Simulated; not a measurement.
IrRu under changes of volume

One of the cells (13.932 Å³/atom); the others are scaled copies at fixed shape and fractional positions:

```xyz
2
Lattice="1.3481 0.7784 4.4258 -1.3481 0.7784 4.4258 0.0000 -1.5567 4.4258" Properties=species:S:1:pos:R:3 pbc="T T T"
Ir    0.0000    0.0000    0.0000
Ru    0.0000    0.0000    6.6387
```

The cell comes from a database or a generator and needn't be the stable form of this composition.

| Item | Value |
| --- | --- |
| Program | unnamed code |
| Functional | PBE0 |
| Potentials or basis | built-in PAW |
| Cutoff | 420 eV (not typed: the program's choice for these potentials) |
| k mesh | 6 × 6 × 6 |
| Occupations | fermi-dirac, width 0.05 eV |
| Spin | no spin polarisation |

```csv
volume (Å³/atom),energy over the lowest point (meV/atom),pressure (GPa)
13.096,?,?
13.375,8.66,9.2
13.654,0.00,1.0
13.932,4.91,-6.4
14.211,20.42,-12.6
14.490,47.48,-18.4
14.768,83.97,-23.5
```

What does the run at 13.096 Å³/atom give?

Energy over the lowest point 32.64 meV/atom; pressure 18.6 GPa.

Worked out: A Birch-Murnaghan fit of order 3 (a polynomial in V^(-2/3)) to the other rows has its minimum at 13.69 Å³/atom with B0 = V·E''(V) = 355 GPa and B' = 3.2 at fixed shape and positions, which overstates the stiffness. It gives 30.91 meV/atom at 13.096 Å³/atom, against the run's 32.64, and -dE/dV = 17.0 GPa, against 18.6.

Energies are extrapolated to zero smearing.

Caveats: all runs use coarse meshes; the PAW data sets come from PBE, with cores solved anew for the run's functional, which leaves a small shift of forces and pressure; the thresholds are loose for stress.

Timing: 7 timed runs behind this (PBE0 single point; inputs of 2 atoms) took 2.2 to 3.3 min of wall time each (median 2.6 min), on 2 threads of Intel Xeon at 2.5 GHz (Skylake/Cascade Lake). Launch command: `dft run input.yaml --threads 2 --pin off --max-ram 5632MiB --backend cpu --events-out ev --progress --plain --runs-dir out`. The hosts were shared, so the times are rough. The program was a development build.
